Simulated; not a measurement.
**TaTi3 under changes of volume**

One of the cells (17.650 Å³/atom); the others are scaled copies at fixed shape and fractional positions:

```
Ta Ti
1.0
     4.13305    0.00000    0.00000
     0.00000    4.13305    0.00000
     0.00000    0.00000    4.13305
Ta Ti
1 3
Direct
  0.00000 0.00000 0.00000
  0.50000 0.50000 0.00000
  0.50000 0.00000 0.50000
  0.00000 0.50000 0.50000
```

The cell comes from a database or a generator and needn't be the stable form of this composition.

* Program: an electronic-structure code
* Functional: r2SCAN
* Potentials or basis: built-in PAW
* Cutoff: 500 eV (not typed: the program's choice for these potentials)
* k mesh: 7 × 7 × 7
* Occupations: fermi-dirac, width 0.05 eV
* Spin: no spin polarisation

```tsv
volume (Å³/atom)	energy over the lowest point (meV/atom)	pressure (GPa)
16.591	23.89	8.4
16.944	9.12	5.1
17.297	1.36	2.1
17.650	0.00	-0.7
18.003	4.48	-3.2
18.356	14.25	-5.5
18.709	?	?
```

Task: What does the run at 18.709 Å³/atom give?

Result: Energy over the lowest point 28.85 meV/atom; pressure -7.6 GPa.

Worked out: A Birch-Murnaghan fit of order 3 (a polynomial in V^(-2/3)) to the other rows has its minimum at 17.55 Å³/atom with B0 = V·E''(V) = 135 GPa and B' = 3.6. It gives 28.87 meV/atom at 18.709 Å³/atom, against the run's 28.85, and -dE/dV = -7.7 GPa, against -7.6.

Energies are extrapolated to zero smearing.

Caveats: the PAW data sets come from PBE, with cores solved anew for the run's functional, which leaves a small shift of forces and pressure.

Time and hardware: 7 timed runs behind this (r2SCAN single point; inputs of 4 atoms) took 2.7 to 3.5 s of wall time each (median 3 s), on 2 threads of AMD EPYC 7R13 (Zen 3). Launch command: `dft run input.yaml --threads 2 --pin off --max-ram 5632MiB --backend cpu --events-out ev --progress --plain --runs-dir out`. The hosts were shared, and the program was a development build.
